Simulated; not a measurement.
# S⁺ in [Ne] 3s2 3p3: an all-electron calculation

What are the levels of the sulfur ion S+, how large are its shells, and how does its energy divide?

Program: a radial shooting solver on a logarithmic mesh, Libxc functionals. Level of theory: scalar-relativistic Kohn-Sham, PBEsol, spin-polarised, spherical densities, finite nucleus; open shells are filled with parallel spins first. These are calculated values, not measurements, unless marked.

## 1. The atom as given

* element: sulfur (Z = 16)
* charge: +1
* electrons: 15
* configuration: [Ne] 3s2 3p3
* nuclear rms radius: 3.2611 fm

The outer shells:

S⁺
```
[Ne] core
3s [↑↓]
3p [↑ ][↑ ][↑ ]
```

## 2. The calculation

Input:

```text
Z 16
configuration [Ne] 3s2 3p3 4s0 3d0
relativity scalar-relativistic
functional pbe_sol,pbe_sol
spin polarised
nucleus finite rms 3.2611 fm
c 137.035999084
```

On the command line:

```console
$ python run_ks.py task.json out
```

All runs below come from this command, one after another.

Q: Predict the outcome of this run.

The runs gave:

```
                        quantity                   value
                    total energy      -398.06067 hartree
exchange-correlation share of it                  6.18 %
                            −T/E                  1.0037
          highest occupied level       3p up, -17.850 eV
    most extended occupied level  3p up, <r> = 1.87 bohr
 radius at density 0.001 e/bohr³               3.67 bohr
    maxima of the radial density                       3
         ionisation energy, NIST        23.338 (exp.) eV
```

What this shows: 3 principal shells are occupied and 3 maxima appear in the radial density. Relativity lifts −T/E to 1.004. Minus the highest eigenvalue, 17.850 eV, is 76 % of the tabulated ionisation energy (23.338 eV); the potential of a semilocal functional falls off too fast, so its top eigenvalue is too shallow. Open shells are spherical and high-spin; term and fine-structure splittings are not resolved.

**Sources of the measured values.**

NIST reports: ionisation energy of S⁺ 23.3379 eV.

Time and hardware: the run behind this took 0.15 s of wall time on one thread of Arm Neoverse N1. The host was shared with other jobs, which can slow a run.
